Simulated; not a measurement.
# C2H3NSi (SMILES [SiH3]N1C#C1): one structure at several levels

A test off equilibrium: a structure displaced at random from a GFN2-xTB minimum is computed at several levels, and each is set against CCSD(T).

The runs use an electronic-structure code, Gaussian basis; single points in def2-TZVPP.

Correlated methods freeze the cores.

**1. Where the work starts**

SMILES `[SiH3]N1C#C1`, 7 atoms, charge 0, spin multiplicity 1.

Atoms are counted from 1 here; the program's logs count them from 0.

Bond lengths: Si1–N2 1.825 Å, Si1–H5 1.633 Å, Si1–H6 1.605 Å, Si1–H7 1.337 Å, N2–C3 1.153 Å, N2–C4 1.225 Å, C3–C4 1.448 Å. Angles: N2–Si1–H5 104.4°, N2–Si1–H6 98.3°, N2–Si1–H7 115.0°, H5–Si1–H6 109.5°, H5–Si1–H7 109.9°, H6–Si1–H7 118.4°, Si1–N2–C3 147.4°, Si1–N2–C4 137.2°, C3–N2–C4 75.0°, N2–C3–C4 54.8°, N2–C4–C3 50.2°.

Geometry (Å):

```xyz
7
C2H3NSi
Si   -0.3417    0.7420   -0.3731
N     0.4430   -0.7340    0.3594
C     0.5135   -1.8842    0.3868
C     1.3918   -0.9767    1.0959
H    -1.4313    0.1401   -1.4296
H    -1.1016    1.2740    0.9373
H     0.4945    1.5729   -1.0042
```

**2. CCSD(T)/def2-TZVPP**

Contents of run/in.yaml:

```yaml
crystal:
  periodic: [false, false, false]
  atoms:
    - {symbol: Si, position_ang: [-0.341700, 0.742000, -0.373100]}
    - {symbol: N, position_ang: [0.443000, -0.734000, 0.359400]}
    - {symbol: C, position_ang: [0.513500, -1.884200, 0.386800]}
    - {symbol: C, position_ang: [1.391800, -0.976700, 1.095900]}
    - {symbol: H, position_ang: [-1.431300, 0.140100, -1.429600]}
    - {symbol: H, position_ang: [-1.101600, 1.274000, 0.937300]}
    - {symbol: H, position_ang: [0.494500, 1.572900, -1.004200]}
basis:
  gaussian: {orbitals: def2-TZVPP}
correlation: {method: ccsd_t}
output: {forces: true}
```

No record of the launch command was kept for these runs.

What it wrote, shortened:

```text
Functional definition: HF
  name "HF"
  cite "Fock, Z. Phys. 61, 126 (1930) doi:10.1007/BF01340294"
  parent pbe
[...]
1055 factors; integrals over basis functions are off by at most 9.4e-4 eV
[...]
mean field -11447.43424718 eV, -420.6854492342 hartree, gradient 1.7e-6 eV, S^2 0.000000; 0 other end points of the search recorded, 0 dependent functions left out
8 core orbitals not correlated: weight in the atoms' cores, before any rotation towards them, 1.000 or more for the frozen orbitals, at most 0.000 for the correlated occupied ones
reference -11447.43424718 eV, -420.6854492342 hartree; 10, 10 occupied and 159, 159 virtual orbitals, 1055 factors
second order -15.30825001 eV of doubles, -0.00000000 eV of singles
cycle   1  -15.80686070 eV  change   -5.0e-1 eV  update   9.3e-2
[...]
cycle  13  -16.38809961 eV  change   -3.1e-6 eV  update   2.6e-6
perturbative correction -0.72398463 eV, -0.0266059443 hartree
[...]
Total energy: -11464.54633141 eV, -421.3143067309 hartree
Atom 0 at    -0.341700     0.742000    -0.373100 Å, force    -5.422179    -2.666955     1.858956 eV/Å
Atom 1 at     0.443000    -0.734000     0.359400 Å, force    -6.681002    17.831332    -5.896853 eV/Å
Atom 2 at     0.513500    -1.884200     0.386800 Å, force     0.427296   -16.276822     0.127650 eV/Å
Atom 3 at     1.391800    -0.976700     1.095900 Å, force     6.822687    -1.381783     5.490584 eV/Å
Atom 4 at    -1.431300     0.140100    -1.429600 Å, force     1.425894     0.795929     1.355661 eV/Å
Atom 5 at    -1.101600     1.274000     0.937300 Å, force     0.982701    -0.299951    -1.644170 eV/Å
Atom 6 at     0.494500     1.572900    -1.004200 Å, force     2.444603     1.998251    -1.291828 eV/Å
Dipole moment:    -0.368511     0.844731    -0.410020 e Å
```

It took 73 s on 4 threads, shared host; peak memory 3.1 GiB.

**3. PBE0-D4/def2-TZVPP**

run/in.yaml, as its differences from that of step 2:

```diff
@@ -12,3 +12,3 @@
   gaussian: {orbitals: def2-TZVPP}
-correlation: {method: ccsd_t}
-output: {forces: true}
+hamiltonian: {xc: pbe0, dispersion: d4}
+output: {forces: true, orbitals: {seedname: orbitals}}
```

The log in run was not kept; the run's report gives a total energy of -11476.712878 eV.

Wall time 1.2 s (4 threads, shared host); peak memory 0.35 GiB.

**4. wB97M-V/def2-TZVPP**

run/in.yaml, as its differences from that of step 3:

```diff
@@ -12,3 +12,3 @@
   gaussian: {orbitals: def2-TZVPP}
-hamiltonian: {xc: pbe0, dispersion: d4}
-output: {forces: true, orbitals: {seedname: orbitals}}
+hamiltonian: {xc: {name: wB97M-V}}
+output: {forces: true}
```

The log in run was not kept; the run's report gives a total energy of -11482.683964 eV.

Wall time 4 s (4 threads, shared host); peak memory 0.45 GiB.

**5. r2SCAN-D4/def2-TZVPP**

run/in.yaml, as its differences from that of step 4:

```diff
@@ -12,3 +12,3 @@
   gaussian: {orbitals: def2-TZVPP}
-hamiltonian: {xc: {name: wB97M-V}}
+hamiltonian: {xc: r2scan, dispersion: d4}
 output: {forces: true}
```

The log in run was not kept; the run's report gives a total energy of -11481.360236 eV.

Run time: 1.8 s. Hardware: 4 threads, shared host; peak memory 0.21 GiB.

**6. PBE-D4/def2-TZVPP**

run/in.yaml, as its differences from that of step 5:

```diff
@@ -12,3 +12,3 @@
   gaussian: {orbitals: def2-TZVPP}
-hamiltonian: {xc: r2scan, dispersion: d4}
+hamiltonian: {xc: pbe, dispersion: d4}
 output: {forces: true}
```

The log in run was not kept; the run's report gives a total energy of -11475.640251 eV.

Run time: 0.95 s. Hardware: 4 threads, shared host; peak memory 0.18 GiB.

**7. CAM-B3LYP-D4/def2-TZVPP**

run/in.yaml, as its differences from that of step 6:

```diff
@@ -12,3 +12,3 @@
   gaussian: {orbitals: def2-TZVPP}
-hamiltonian: {xc: pbe, dispersion: d4}
+hamiltonian: {xc: {name: CAM-B3LYP}, dispersion: d4}
 output: {forces: true}
```

The log in run was not kept; the run's report gives a total energy of -11482.891448 eV.

It took 1.5 s on 4 threads, shared host; peak memory 0.4 GiB.

**8. LC-wPBE/def2-TZVPP**

run/in.yaml, as its differences from that of step 7:

```diff
@@ -12,3 +12,3 @@
   gaussian: {orbitals: def2-TZVPP}
-hamiltonian: {xc: {name: CAM-B3LYP}, dispersion: d4}
+hamiltonian: {xc: {name: LC-wPBE}}
 output: {forces: true}
```

What it wrote, shortened:

```text
Functional definition: LC-wPBE
  name "LC-wPBE"
  cite "Vydrov & Scuseria, J. Chem. Phys. 125, 234109 (2006) doi:10.1063/1.2409292"
  cite "Heyd & Scuseria, J. Chem. Phys. 120, 7274 (2004) doi:10.1063/1.1668634"
  cite "Ernzerhof & Perdew, J. Chem. Phys. 109, 3313 (1998) doi:10.1063/1.476928"
  cite "Perdew, Burke & Ernzerhof, Phys. Rev. Lett. 77, 3865 (1996) doi:10.1103/PhysRevLett.77.3865"
[... 1 set-up line as earlier in the session ...]
[...]
980 factors; their error is unknown
301 factors; integrals over basis functions are off by at most 2.9e-5 eV
[...]
mean field -11479.10404356 eV, -421.8492927848 hartree, gradient 3.2e-5 eV, S^2 0.000000; 0 other end points of the search recorded, 0 dependent functions left out
[...]
reference -11479.10404357 eV, -421.8492927850 hartree; 18, 18 occupied and 159, 159 virtual orbitals, 980 factors
Total energy: -11479.10404357 eV, -421.8492927850 hartree
Atom 0 at    -0.341700     0.742000    -0.373100 Å, force    -5.483093    -2.778256     1.918765 eV/Å
Atom 1 at     0.443000    -0.734000     0.359400 Å, force    -6.075764    17.012337    -5.463237 eV/Å
Atom 2 at     0.513500    -1.884200     0.386800 Å, force     0.946838   -14.933377     0.572801 eV/Å
Atom 3 at     1.391800    -0.976700     1.095900 Å, force     5.662675    -1.827007     4.573361 eV/Å
Atom 4 at    -1.431300     0.140100    -1.429600 Å, force     1.468950     0.818025     1.397224 eV/Å
Atom 5 at    -1.101600     1.274000     0.937300 Å, force     1.005784    -0.317833    -1.686056 eV/Å
Atom 6 at     0.494500     1.572900    -1.004200 Å, force     2.474608     2.026112    -1.312859 eV/Å
Dipole moment:    -0.383591     0.862966    -0.418113 e Å
```

Wall time 1.4 s (4 threads, shared host); peak memory 0.23 GiB.

**9. Comparison**

| method | RMS force component (eV/Å) | RMS error against CCSD(T) (eV/Å) | angle to CCSD(T) forces (°) | dipole (D) |
| --- | --- | --- | --- | --- |
| CCSD(T) | 6.176 | reference | reference | 4.85 |
| PBE0-D4 | 5.805 | 0.415 | 1.8 | 4.82 |
| wB97M-V | 5.844 | 0.361 | 1.4 | 4.84 |
| r2SCAN-D4 | 5.881 | 0.315 | 1.1 | 4.77 |
| PBE-D4 | 5.996 | 0.230 | 1.3 | 4.72 |
| CAM-B3LYP-D4 | 5.666 | 0.564 | 2.3 | 4.88 |
| LC-wPBE | 5.769 | 0.531 | 3.3 | 4.96 |

Energy less the free neutral atoms in their ground states at the same level (atoms from separate runs):

| method | rung | energy less atoms (kJ/mol) | from CCSD(T) (kJ/mol) |
| --- | --- | --- | --- |
| PBE-D4 | GGA | -2300.4 | -175.9 |
| r2SCAN-D4 | meta-GGA | -2216.7 | -92.2 |
| PBE0-D4 | hybrid | -2242.9 | -118.4 |
| CAM-B3LYP-D4 | range-separated hybrid | -2253.9 | -129.4 |
| LC-wPBE | range-separated hybrid | -2231.2 | -106.7 |
| wB97M-V | range-separated hybrid | -2259.6 | -135.1 |
| Hartree-Fock | wavefunction | -1437.4 | +687.1 |
| MP2 | wavefunction | -2171.1 | -46.6 |
| CCSD | wavefunction | -2077.8 | +46.7 |
| CCSD(T) | wavefunction | -2124.5 | 0 |

What each level took, beside its miss in the forces (shared host):

| method | time | RMS force error (eV/Å) |
| --- | --- | --- |
| CCSD(T) | 73 s | 0 |
| PBE0-D4 | 1.2 s | 0.415 |
| wB97M-V | 4 s | 0.361 |
| r2SCAN-D4 | 1.8 s | 0.315 |
| PBE-D4 | 0.95 s | 0.230 |
| CAM-B3LYP-D4 | 1.5 s | 0.564 |
| LC-wPBE | 1.4 s | 0.531 |

**10. What came out**

| quantity | value |
| --- | --- |
| energy less free atoms, CCSD(T)/def2-TZVPP | -2124.5 kJ/mol |
| RMS force component | 5.666 to 6.176 eV/Å over the methods |
| RMS force error | PBE0-D4 0.415, wB97M-V 0.361, r2SCAN-D4 0.315, PBE-D4 0.230, CAM-B3LYP-D4 0.564, LC-wPBE 0.531 eV/Å |
| HOMO and LUMO, PBE0-D4 | -7.05 and -1.49 eV |
| T1 diagnostic | 0.013 |

Against CCSD(T) the functionals' energies less atoms differ by -175.9 to -92.2 kJ/mol, PBE-D4 by -175.9 kJ/mol. The reference is not at the basis limit: in triple zeta CCSD(T) underbinds, which counts against methods that bind more; the gaps are no ranking. On forces the order runs from PBE-D4 to CAM-B3LYP-D4. Frozen-core CCSD(T) forces in triple zeta carry basis errors of their own, and this is one geometry, so small gaps rank nothing.
